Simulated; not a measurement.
**Zr3Ag: single points about a listed cell**

How do energy, forces, pressure and gap of Zr3Ag change under random distortions, swapped elements, distortions that keep the symmetry? Each case is one self-consistent run.

Method: DFT PBEsol, scalar-relativistic, plane waves, PAW.

1 further run of the same task is left out (set aside as unsound or not needed).

### 1 The structure to begin with

It takes space group P4/mmm (No. 123, tetragonal). The conventional cell has a = 4.566 Å, b = 4.566 Å, c = 3.986 Å, α = 90.00°, β = 90.00°, γ = 90.00°. Zr (site symmetry 4/mmm) is surrounded by 8 Zr at 3.03 Å and 4 Ag at 3.23 Å. Zr (site symmetry mmm) has 8 Zr at 3.03 to 3.23 Å and 4 Ag at 3.03 Å as nearest neighbours. Around Ag (site symmetry 4/mmm) lie 12 Zr at 3.03 to 3.23 Å.

Coordinates:

```cif
data_structure
_symmetry_space_group_name_H-M 'P4/mmm'
_symmetry_Int_Tables_number 123
_cell_length_a 4.5660
_cell_length_b 4.5660
_cell_length_c 3.9860
_cell_angle_alpha 90.000
_cell_angle_beta 90.000
_cell_angle_gamma 90.000
_cell_volume 83.10
loop_
_atom_site_label
_atom_site_type_symbol
_atom_site_symmetry_multiplicity
_atom_site_Wyckoff_symbol
_atom_site_fract_x
_atom_site_fract_y
_atom_site_fract_z
_atom_site_occupancy
Zr1 Zr 1 c 0.50000 0.50000 0.00000 1
Zr2 Zr 2 e 0.00000 0.50000 0.50000 1
Ag1 Ag 1 a 0.00000 0.00000 0.00000 1
```

The structure comes from the Crystallography Open Database.

### 2 Substitution of an element, cell strained: Ag → Mo, first probe

What differs from the listed cell: Mo takes all sites of Ag, and lengths are scaled by 1.008 as a first guess of the size; strain xx, yy, zz, yz, xz, xy = +3.0, +3.0, +3.0, +0.0, +0.0, +0.0 %.

Contents of input.yaml:

```yaml
crystal:
  lattice:
    - [4.7401481668, 0.0, 0.0]
    - [0.0, 4.7401481668, 0.0]
    - [0.0, 0.0, 4.1380268491]
  atoms:
    - { symbol: Zr, position: [0.5, 0.5, 0.0] }
    - { symbol: Zr, position: [0.0, 0.5, 0.5] }
    - { symbol: Zr, position: [0.5, 0.0, 0.5] }
    - { symbol: Mo, position: [0.0, 0.0, 0.0] }
basis:
  ecutwfc: 420
kpoints:
  mp_grid: { grid: [4, 4, 4] }
hamiltonian:
  xc: pbesol
scf:
  occupations: { method: gaussian, width: 0.1 }
output:
  forces: true
  stress: true
  eigenvalues: true
```

Run with:

```console
> dft run input.yaml --threads 1 --pin off --max-ram 1331MiB --backend cpu --events-out ev --progress --plain --runs-dir out
```

Output, cut to the lines that bear on the results:

```text
Warning: RAYON_NUM_THREADS=1 ignored (pool sized by the plan → 1); use --threads N
[...]
Pseudopotentials: kind: paw
Pseudopotential: Zr, paw, valence charge 12, recommended cutoff 420 eV (normal), Zr.paw
Pseudopotential: Mo, paw, valence charge 14, recommended cutoff 420 eV (normal), Mo.paw
Functional definition: PBEsol
[...]
Crystal: 4 atoms, lattice volume = 92.977 Å³
Basis set: ecut = 420 eV, 1813 PW (Γ), exchange–correlation on 64×64×60 points (8 copies of the dense FFT grid, shifted against one another)
Bands: 30, of which v1, the nominal top of the filled ones, is band 25 counted from 1 (24 counted from 0)
Symmetry: 16 space group operations
Space group: P4/mmm (ITA 123), of the structure as read, at distance tolerance 4.5e-5 Å
k-points: 18 of 64
[...]
SCF iter   1: F=—  HF=-17282.011551 eV  |F-HF|=—  |Δ(HF+E_count)|=         —  Δρ=6.33e-3  dr2=2.88e-2  ethr=1.77e-3  ⟨swp⟩=3.9  Hψ=1754  notcnv=0
[...]
SCF iter   6: F=-17282.006657 eV  HF=-17282.006657 eV  |F-HF|=1.09e-8  |Δ(HF+E_count)|=   6.80e-8  Δρ=3.83e-6  dr2=2.16e-8  ethr=2.00e-10  ⟨swp⟩=5.4  Hψ=2150  notcnv=0
[...]
SCF converged after 6 iterations
Free energy (F): -17282.006657 eV
[...]
E sigma→0 (E₀):  -17281.983051 eV
Entropy (-TS):   -0.047211 eV (-11.803 meV/atom)
Fermi energy:    13.463827 eV
[...]
--- Forces (eV/Å), atoms counted from 1 ---
  atom   1  Zr     0.00000000    -0.00000000    -0.00000000
  atom   2  Zr     0.00000000    -0.00000000     0.00000000
  atom   3  Zr     0.00000000    -0.00000000    -0.00000000
  atom   4  Mo     0.00000000     0.00000000     0.00000000
[...]
--- Stress (GPa, compression-positive) ---
      -13.062843      -0.000000      -0.000000
       -0.000000     -13.062843      -0.000000
       -0.000000      -0.000000     -17.243652
  P = ⅓ Tr σ = -14.4564 GPa (-144.564 kbar)
--- Band table (eV; the first three rows and the last of 18) ---
[...]
```

It took 2.5 s on 1 thread of an Arm CPU, shared host; peak memory 0.35 GiB.

### 3 Substitution of an element, cell strained: Ag → Mo

input.yaml: that of step 2 with these lines changed.

```diff
@@ -13,3 +13,3 @@
 kpoints:
-  mp_grid: { grid: [4, 4, 4] }
+  mp_grid: { grid: [10, 10, 10] }
 hamiltonian:
```

Run with:

```console
> dft run input.yaml --threads 1 --pin off --max-ram 1331MiB --backend cpu --events-out ev --progress --plain --runs-dir out
```

Output, cut to the lines that bear on the results:

```text
Warning: RAYON_NUM_THREADS=1 ignored (pool sized by the plan → 1); use --threads N
[...]
Pseudopotentials: kind: paw
Pseudopotential: Zr, paw, valence charge 12, recommended cutoff 420 eV (normal), Zr.paw
Pseudopotential: Mo, paw, valence charge 14, recommended cutoff 420 eV (normal), Mo.paw
Functional definition: PBEsol
[...]
Crystal: 4 atoms, lattice volume = 92.977 Å³
Basis set: ecut = 420 eV, 1813 PW (Γ), exchange–correlation on 64×64×60 points (8 copies of the dense FFT grid, shifted against one another)
Bands: 30, of which v1, the nominal top of the filled ones, is band 25 counted from 1 (24 counted from 0)
Symmetry: 16 space group operations
Space group: P4/mmm (ITA 123), of the structure as read, at distance tolerance 4.5e-5 Å
k-points: 126 of 1000
[...]
SCF iter   1: F=—  HF=-17282.031399 eV  |F-HF|=—  |Δ(HF+E_count)|=         —  Δρ=5.87e-3  dr2=3.53e-2  ethr=1.77e-3  ⟨swp⟩=3.9  Hψ=12369  notcnv=0
[...]
SCF iter   6: F=-17282.026082 eV  HF=-17282.026082 eV  |F-HF|=7.68e-9  |Δ(HF+E_count)|=   9.97e-9  Δρ=3.34e-6  dr2=1.35e-8  ethr=2.00e-10  ⟨swp⟩=5.3  Hψ=13797  notcnv=0
[...]
SCF converged after 6 iterations
Free energy (F): -17282.026082 eV
[...]
E sigma→0 (E₀):  -17282.006036 eV
Entropy (-TS):   -0.040092 eV (-10.023 meV/atom)
Fermi energy:    13.427954 eV
[...]
--- Forces (eV/Å), atoms counted from 1 ---
  atom   1  Zr     0.00000000    -0.00000000    -0.00000000
  atom   2  Zr     0.00000000     0.00000000     0.00000000
  atom   3  Zr    -0.00000000    -0.00000000    -0.00000000
  atom   4  Mo     0.00000000     0.00000000     0.00000000
[...]
--- Stress (GPa, compression-positive) ---
      -13.096846      -0.000000      -0.000000
       -0.000000     -13.096846      -0.000000
       -0.000000      -0.000000     -16.244685
  P = ⅓ Tr σ = -14.1461 GPa (-141.461 kbar)
--- Band table (eV; the first three rows and the last of 126) ---
[...]
```

Wall time 14 s (1 thread of an Arm CPU, shared host); peak memory 0.52 GiB.

### 4 A change within the space group

What differs from the listed cell: strain xx, yy, zz, yz, xz, xy = +4.1, +4.1, -1.9, +0.0, +0.0, +0.0 %.

Contents of input.yaml:

```yaml
crystal:
  lattice:
    - [4.75484976, 0.0, 0.0]
    - [0.0, 4.75484976, 0.0]
    - [0.0, 0.0, 3.91170096]
  atoms:
    - { symbol: Zr, position: [0.5, 0.5, 0.0] }
    - { symbol: Zr, position: [0.0, 0.5, 0.5] }
    - { symbol: Zr, position: [0.5, 0.0, 0.5] }
    - { symbol: Ag, position: [0.0, 0.0, 0.0] }
basis:
  ecutwfc: 420
kpoints:
  mp_grid: { grid: [10, 10, 10] }
hamiltonian:
  xc: pbesol
scf:
  occupations: { method: gaussian, width: 0.1 }
output:
  forces: true
  stress: true
  eigenvalues: true
  populations: true
```

Run with:

```console
> dft run input.yaml --threads 1 --pin off --max-ram 1331MiB --backend cpu --events-out ev --progress --plain --runs-dir out
```

Output, cut to the lines that bear on the results:

```text
Warning: RAYON_NUM_THREADS=1 ignored (pool sized by the plan → 1); use --threads N
[...]
Pseudopotentials: kind: paw
Pseudopotential: Zr, paw, valence charge 12, recommended cutoff 420 eV (normal), Zr.paw
Pseudopotential: Ag, paw, valence charge 19, recommended cutoff 420 eV (normal), Ag.paw
Functional definition: PBEsol
[...]
Crystal: 4 atoms, lattice volume = 88.438 Å³
Basis set: ecut = 420 eV, 1709 PW (Γ), exchange–correlation on 64×64×54 points (8 copies of the dense FFT grid, shifted against one another)
Bands: 33, of which v1, the nominal top of the filled ones, is band 28 counted from 1 (27 counted from 0)
Symmetry: 16 space group operations
Space group: P4/mmm (ITA 123), of the structure as read, at distance tolerance 4.5e-5 Å
k-points: 126 of 1000
[...]
SCF iter   1: F=—  HF=-19907.917678 eV  |F-HF|=—  |Δ(HF+E_count)|=         —  Δρ=4.77e-3  dr2=2.68e-2  ethr=1.77e-3  ⟨swp⟩=3.5  Hψ=12999  notcnv=0
[...]
SCF converged after 7 iterations
Free energy (F): -19907.914178 eV
[...]
E sigma→0 (E₀):  -19907.898235 eV
Entropy (-TS):   -0.031887 eV (-7.972 meV/atom)
Fermi energy:    14.058482 eV
[...]
--- Forces (eV/Å), atoms counted from 1 ---
  atom   1  Zr     0.00000000    -0.00000000     0.00000000
  atom   2  Zr     0.00000000    -0.00000000     0.00000000
  atom   3  Zr     0.00000000     0.00000000     0.00000000
  atom   4  Ag    -0.00000000    -0.00000000     0.00000000
[...]
--- Stress (GPa, compression-positive) ---
       -7.413304       0.000000       0.000000
        0.000000      -7.413304       0.000000
        0.000000       0.000000      -7.007278
  P = ⅓ Tr σ = -7.2780 GPa (-72.780 kbar)
--- Band table (eV; the first three rows and the last of 126) ---
[...]
--- Löwdin populations: 4 sites ---
  site symbol       q [e]
     0     Zr     12.0822
     1     Zr     11.9703
     2     Zr     11.9703
     3     Ag     18.6022
  spilling = 0.006817 (of n_electrons = 55.000000)
```

It took 20 s on 1 thread of an Arm CPU, shared host; peak memory 0.52 GiB.

By site:

```
atom  Löwdin electrons
 Zr1             12.08
 Zr2             11.97
 Zr3             11.97
 Ag4             18.60
```

The Löwdin counts miss 0.38 of the 55 electrons, which the atomic orbitals do not span, so they are no charges.

### 5 Changing settings: mixing.algorithm broyden, mixing.beta 0.5, mixing.ndim 16, ecutwfc left out

input.yaml: that of step 4 with these lines changed.

```diff
@@ -10,4 +10,2 @@
     - { symbol: Ag, position: [0.0, 0.0, 0.0] }
-basis:
-  ecutwfc: 420
 kpoints:
@@ -18,6 +16,6 @@
   occupations: { method: gaussian, width: 0.1 }
+  mixing: { algorithm: broyden, beta: 0.5, ndim: 16 }
 output:
   forces: true
+  eigenvalues: true
   stress: true
-  eigenvalues: true
-  populations: true
```

Run with:

```console
> dft run input.yaml --threads 1 --pin off --max-ram 1331MiB --backend cpu --events-out ev --progress --plain --runs-dir out
```

Output, cut to the lines that bear on the results:

```text
Warning: RAYON_NUM_THREADS=1 ignored (pool sized by the plan → 1); use --threads N
[...]
Pseudopotentials: kind: paw
Pseudopotential: Zr, paw, valence charge 12, recommended cutoff 420 eV (normal), Zr.paw
Pseudopotential: Ag, paw, valence charge 19, recommended cutoff 420 eV (normal), Ag.paw
Functional definition: PBEsol
[...]
Crystal: 4 atoms, lattice volume = 88.438 Å³
Basis set: ecut = 420 eV, 1709 PW (Γ), exchange–correlation on 64×64×54 points (8 copies of the dense FFT grid, shifted against one another)
Bands: 33, of which v1, the nominal top of the filled ones, is band 28 counted from 1 (27 counted from 0)
Symmetry: 16 space group operations
Space group: P4/mmm (ITA 123), of the structure as read, at distance tolerance 4.5e-5 Å
k-points: 126 of 1000
[...]
SCF iter   1: F=—  HF=-19907.917728 eV  |F-HF|=—  |Δ(HF+E_count)|=         —  Δρ=4.77e-3  dr2=2.68e-2  ethr=1.77e-3  ⟨swp⟩=3.5  Hψ=12999  notcnv=0
[...]
SCF converged after 7 iterations
Stability not checked: this state was not tested for a lower state beside it, because the mixer in use, unlike msr1, does not test its closes by its own steps (another_mixer; see scf.mixing.algorithm and scf.lower_state_search)
Free energy (F): -19907.914178 eV
[...]
E sigma→0 (E₀):  -19907.898235 eV
Entropy (-TS):   -0.031887 eV (-7.972 meV/atom)
Fermi energy:    14.058505 eV
[...]
--- Forces (eV/Å), atoms counted from 1 ---
  atom   1  Zr     0.00000000     0.00000000     0.00000000
  atom   2  Zr     0.00000000    -0.00000000     0.00000000
  atom   3  Zr    -0.00000000     0.00000000     0.00000000
  atom   4  Ag     0.00000000     0.00000000     0.00000000
[...]
--- Stress (GPa, compression-positive) ---
       -7.413140       0.000000       0.000000
        0.000000      -7.413140       0.000000
        0.000000       0.000000      -7.007116
  P = ⅓ Tr σ = -7.2778 GPa (-72.778 kbar)
--- Band table (eV; the first three rows and the last of 126) ---
[...]
```

Run time: 16 s. Hardware: 1 thread of an Arm CPU, shared host; peak memory 0.52 GiB.

```
    run     ending  energy change  pressure (GPa)  gap (eV)  force (eV/Å)  cycles  time
 step 4  converged              0            -7.3      0.00          0.00       7  20 s
variant  converged   0.0 meV/atom            -7.3      0.00          0.00       7  16 s
```

Energy and cycle count are those of the reference, so the change (mixing) left the result and the number of cycles as they were.

### 6 Random moves and strain, cell strained

The change: strain xx, yy, zz, yz, xz, xy = -3.1, -1.8, -4.5, +2.2, +0.9, -3.0 %; atoms moved by 0.03 Å root mean square, at most 0.04 Å.

Contents of input.yaml:

```yaml
crystal:
  lattice:
    - [4.42632606, -0.13698, 0.04187022]
    - [-0.13698, 4.48180296, 0.10200444]
    - [0.03655162, 0.08904724, 3.80750692]
  atoms:
    - { symbol: Zr, position: [0.4999496277, 0.491848445, -0.0052358254] }
    - { symbol: Zr, position: [-0.0001883487, 0.5039597021, 0.5036026091] }
    - { symbol: Zr, position: [0.4980924223, 0.0033530442, 0.4957877572] }
    - { symbol: Ag, position: [0.0021462987, 0.0008366185, 0.0058454591] }
basis:
  ecutwfc: 420
kpoints:
  mp_grid: { grid: [8, 8, 10] }
hamiltonian:
  xc: pbesol
scf:
  occupations: { method: gaussian, width: 0.1 }
output:
  forces: true
  stress: true
  eigenvalues: true
```

Run with:

```console
> dft run input.yaml --threads 1 --pin off --max-ram 1331MiB --backend cpu --events-out ev --progress --plain --runs-dir out
```

Output, cut to the lines that bear on the results:

```text
Warning: RAYON_NUM_THREADS=1 ignored (pool sized by the plan → 1); use --threads N
[...]
Pseudopotentials: kind: paw
Pseudopotential: Zr, paw, valence charge 12, recommended cutoff 420 eV (normal), Zr.paw
Pseudopotential: Ag, paw, valence charge 19, recommended cutoff 420 eV (normal), Ag.paw
Functional definition: PBEsol
[...]
Crystal: 4 atoms, lattice volume = 75.413 Å³
Basis set: ecut = 420 eV, 1475 PW (Γ), exchange–correlation on 60×60×54 points (8 copies of the dense FFT grid, shifted against one another)
Bands: 33, of which v1, the nominal top of the filled ones, is band 28 counted from 1 (27 counted from 0)
Symmetry: 1 space group operations
Space group: P1 (ITA 1), of the structure as read, at distance tolerance 4.2e-5 Å
k-points: 324 of 640 (time reversal used)
[...]
SCF iter   1: F=—  HF=-19907.834502 eV  |F-HF|=—  |Δ(HF+E_count)|=         —  Δρ=6.24e-3  dr2=3.06e-2  ethr=1.77e-3  ⟨swp⟩=3.6  Hψ=33528  notcnv=0
[...]
SCF iter   7: F=-19907.828222 eV  HF=-19907.828222 eV  |F-HF|=4.43e-9  |Δ(HF+E_count)|=   7.21e-9  Δρ=3.41e-6  dr2=8.63e-9  ethr=1.82e-10  ⟨swp⟩=5.5  Hψ=36659  notcnv=0
[...]
SCF converged after 7 iterations
Free energy (F): -19907.828222 eV
[...]
E sigma→0 (E₀):  -19907.815058 eV
Entropy (-TS):   -0.026328 eV (-6.582 meV/atom)
Fermi energy:    16.935750 eV
[...]
--- Forces (eV/Å), atoms counted from 1 ---
  atom   1  Zr     0.03177484     0.27943907     0.16203576
  atom   2  Zr     0.01019840    -0.04508959    -0.02793241
  atom   3  Zr     0.11072726    -0.20557543     0.01716642
  atom   4  Ag    -0.15269001    -0.02876421    -0.15127012
[...]
--- Stress (GPa, compression-positive) ---
       10.488694       2.358830      -0.427400
        2.358830       9.611951      -1.810432
       -0.427400      -1.810432      11.278894
  P = ⅓ Tr σ = 10.4598 GPa (104.598 kbar)
--- Band table (eV; the first three rows and the last of 324) ---
[...]
```

Wall time 60 s (1 thread of an Arm CPU, shared host); peak memory 0.78 GiB.

### 7 A distortion that keeps the symmetry

The change: strain xx, yy, zz, yz, xz, xy = -5.3, -5.3, +3.7, +0.0, +0.0, +0.0 %.

Contents of input.yaml:

```yaml
crystal:
  lattice:
    - [4.32368238, 0.0, 0.0]
    - [0.0, 4.32368238, 0.0]
    - [0.0, 0.0, 4.13320298]
  atoms:
    - { symbol: Zr, position: [0.5, 0.5, 0.0] }
    - { symbol: Zr, position: [0.0, 0.5, 0.5] }
    - { symbol: Zr, position: [0.5, 0.0, 0.5] }
    - { symbol: Ag, position: [0.0, 0.0, 0.0] }
basis:
  ecutwfc: 420
kpoints:
  mp_grid: { grid: [10, 10, 10] }
hamiltonian:
  xc: pbesol
scf:
  occupations: { method: gaussian, width: 0.1 }
output:
  forces: true
  stress: true
  eigenvalues: true
  write_density: true
  write_potential: true
  elf: true
  volumetric_format: npy
```

Run with:

```console
> dft run input.yaml --threads 1 --pin off --max-ram 1331MiB --backend cpu --events-out ev --progress --plain --runs-dir out
```

Output, cut to the lines that bear on the results:

```text
Warning: RAYON_NUM_THREADS=1 ignored (pool sized by the plan → 1); use --threads N
[...]
Pseudopotentials: kind: paw
Pseudopotential: Zr, paw, valence charge 12, recommended cutoff 420 eV (normal), Zr.paw
Pseudopotential: Ag, paw, valence charge 19, recommended cutoff 420 eV (normal), Ag.paw
Functional definition: PBEsol
[...]
Crystal: 4 atoms, lattice volume = 77.267 Å³
Basis set: ecut = 420 eV, 1485 PW (Γ), exchange–correlation on 60×60×60 points (8 copies of the dense FFT grid, shifted against one another)
Bands: 33, of which v1, the nominal top of the filled ones, is band 28 counted from 1 (27 counted from 0)
Symmetry: 16 space group operations
Space group: P4/mmm (ITA 123), of the structure as read, at distance tolerance 4.3e-5 Å
k-points: 126 of 1000
[...]
SCF iter   1: F=—  HF=-19908.095855 eV  |F-HF|=—  |Δ(HF+E_count)|=         —  Δρ=4.70e-3  dr2=1.92e-2  ethr=1.77e-3  ⟨swp⟩=3.6  Hψ=12992  notcnv=0
[...]
SCF iter   7: F=-19908.089930 eV  HF=-19908.089930 eV  |F-HF|=9.51e-9  |Δ(HF+E_count)|=   3.81e-8  Δρ=3.66e-6  dr2=1.45e-8  ethr=1.82e-10  ⟨swp⟩=8.9  Hψ=24095  notcnv=0
[...]
SCF converged after 7 iterations
Free energy (F): -19908.089930 eV
[...]
E sigma→0 (E₀):  -19908.078163 eV
Entropy (-TS):   -0.023534 eV (-5.884 meV/atom)
Fermi energy:    16.461803 eV
[...]
--- Forces (eV/Å), atoms counted from 1 ---
  atom   1  Zr     0.00000000     0.00000000     0.00000000
  atom   2  Zr     0.00000000     0.00000000     0.00000000
  atom   3  Zr    -0.00000000     0.00000000     0.00000000
  atom   4  Ag     0.00000000     0.00000000     0.00000000
[...]
--- Stress (GPa, compression-positive) ---
        6.517693       0.000000       0.000000
        0.000000       6.517693       0.000000
        0.000000       0.000000       8.150996
  P = ⅓ Tr σ = 7.0621 GPa (70.621 kbar)
--- Band table (eV; the first three rows and the last of 126) ---
[...]
```

Run time: 20 s. Hardware: 1 thread of an Arm CPU, shared host; peak memory 0.49 GiB.

Density in a lattice plane of the grid's cell (edges 4.32 and 4.13 Å, at 0.000 of the third edge), which holds Zr and Ag.

Ten even steps from ' ' (0.13 e/Å³) to '@' (21.12 e/Å³):
```
%%##++::..                              ..::++##
++==--..                                  ..--==
::::..                                      ..::
                                                
                                                
                                                
                      ......                    
                  ..............                
                  ..............                
                  ..............                
                  ..............                
                  ..............                
                      ......                    
                                                
                                                
                                                
::::..                                      ..::
++==--..                                  ..--==
%%##++::..                              ..::++##
@@%%**--..                              ..--**%%
```
Columns run along the first of these edges and rows up along the second, over one cell in 24 and 20 even steps from the bottom left corner. Atoms in the plane (fractional): Zr at (0.50, 0.50), Ag at (0.00, 0.00).

ELF in the same plane.

Values, 12 rows by 12 columns:
```
0.72 0.61 0.40 0.25 0.33 0.38 0.37 0.38 0.33 0.25 0.40 0.61
0.49 0.42 0.28 0.26 0.26 0.18 0.15 0.18 0.26 0.26 0.28 0.42
0.26 0.25 0.26 0.23 0.15 0.21 0.27 0.21 0.15 0.23 0.26 0.25
0.29 0.31 0.27 0.15 0.33 0.71 0.78 0.71 0.33 0.15 0.27 0.31
0.42 0.38 0.20 0.18 0.65 0.75 0.50 0.75 0.65 0.18 0.20 0.38
0.47 0.39 0.17 0.22 0.73 0.59 0.03 0.59 0.73 0.22 0.17 0.39
0.42 0.38 0.20 0.18 0.65 0.75 0.50 0.75 0.65 0.18 0.20 0.38
0.29 0.31 0.27 0.15 0.33 0.71 0.78 0.71 0.33 0.15 0.27 0.31
0.26 0.25 0.26 0.23 0.15 0.21 0.27 0.21 0.15 0.23 0.26 0.25
0.49 0.42 0.28 0.26 0.26 0.18 0.15 0.18 0.26 0.26 0.28 0.42
0.72 0.61 0.40 0.25 0.33 0.38 0.37 0.38 0.33 0.25 0.40 0.61
0.87 0.71 0.46 0.25 0.32 0.46 0.50 0.46 0.32 0.25 0.46 0.71
```
Columns run along the first of these edges and rows up along the second, over one cell in 12 and 12 even steps from the bottom left corner. Atoms in the plane (fractional): Zr at (0.50, 0.50), Ag at (0.00, 0.00).

Both are smooth fields of the valence electrons: close to the nuclei they are not physical.

Maxima of ELF outside the ion cores: 0.60 between the atoms, 2.0 Å from Zr.

### 8 Summary of results

| step | case | energy (meV/atom) | pressure (GPa) | largest force (eV/Å) | gap on the mesh (eV) |
| --- | --- | --- | --- | --- | --- |
| 3 | substitution of an element, cell strained: Ag → Mo | n/a | -14.1 | 0.00 | 0.00 |
| 4 | a change within the space group | +0.0 | -7.3 | 0.00 | 0.00 |
| 6 | random moves and strain, cell strained | +20.8* | 10.5 | 0.32 | 0.00 |
| 7 | a distortion that keeps the symmetry | -45.0 | 7.1 | 0.00 | 0.00 |

Energies are counted from step 4, with the smearing taken to zero; a star marks another k mesh, which can shift energies by itself, so starred rows don't rank against the others. Other atoms or functionals have another zero of energy (n/a). A gap of 0.00 means none on the mesh at this level.

Among the distorted cells of the listed formula and level the largest force, 0.32 eV/Å, acts on Zr1 in step 6. The distorted cells of the listed formula and level show no gap on the mesh.
